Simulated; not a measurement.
# GaN: a line through a two-coordinate scan

Program: an electronic-structure code. Level of theory: DFT PBEsol, scalar-relativistic, plane waves, PAW. These are calculated values, not measurements.

## Step 1: The system as given

It takes space group P6_3mc (No. 186, hexagonal). Conventional cell: a = 3.182 Å, b = 3.182 Å, c = 5.185 Å, α = 90.00°, β = 90.00°, γ = 120.00°. Ga (site symmetry 3m) has 4 N at 1.95 Å as nearest neighbours. N (site symmetry 3m) is surrounded by 4 Ga at 1.95 Å.

Structure file:

```cif
data_structure
_symmetry_space_group_name_H-M 'P6_3mc'
_symmetry_Int_Tables_number 186
_cell_length_a 3.1825
_cell_length_b 3.1825
_cell_length_c 5.1851
_cell_angle_alpha 90.000
_cell_angle_beta 90.000
_cell_angle_gamma 120.000
_cell_volume 45.48
loop_
_atom_site_label
_atom_site_type_symbol
_atom_site_symmetry_multiplicity
_atom_site_Wyckoff_symbol
_atom_site_fract_x
_atom_site_fract_y
_atom_site_fract_z
_atom_site_occupancy
Ga1 Ga 2 b 0.33333 0.66667 0.99919 1
N1 N 2 b 0.33333 0.66667 0.37581 1
```

It is the result of an earlier relaxation at this level (volume 11.37 Å³/atom; gap on the mesh: 1.88 eV).

## Step 2: Plan of the line

The energy is mapped over the lattice constants a and c of the conventional cell.

- lattice constant a (and b): 7 values from 2.960 to 3.405 Å
- lattice constant c: 7 values from 4.563 to 5.807 Å

Nothing else is relaxed (fractional coordinates fixed). Energies count from the relaxed crystal. Points are written as (first, second).

## Step 3: Grid point (3.034 Å, 4.563 Å)

Input file input.yaml:

```yaml
crystal:
  lattice:
    - [3.0339, 0.0, 0.0]
    - [-1.51695, 2.6274344725, 0.0]
    - [0.0, 0.0, 4.5629]
  atoms:
    - { symbol: Ga, position: [0.3333333333, 0.6666666667, 0.9991906513] }
    - { symbol: Ga, position: [0.6666666667, 0.3333333333, 0.4991906513] }
    - { symbol: "N", position: [0.3333333333, 0.6666666667, 0.3758093487] }
    - { symbol: "N", position: [0.6666666667, 0.3333333333, 0.8758093487] }
basis:
  ecutwfc: 520.0
kpoints:
  mp_grid: { grid: [12, 12, 6] }
hamiltonian:
  xc: pbesol
scf:
  occupations: { method: gaussian, width: 0.05 }
output:
  forces: true
  stress: true
  eigenvalues: true
```

The run is started by

```console
> dft run input.yaml --threads 1 --pin off --max-ram 2048MiB --backend cpu --events-out ev --progress --plain --runs-dir out
```

What time and memory should one allow on 1 thread of Intel Xeon 6975P-C (Granite Rapids), shared host?

About 3.3 s, with a peak of 0.42 GiB.
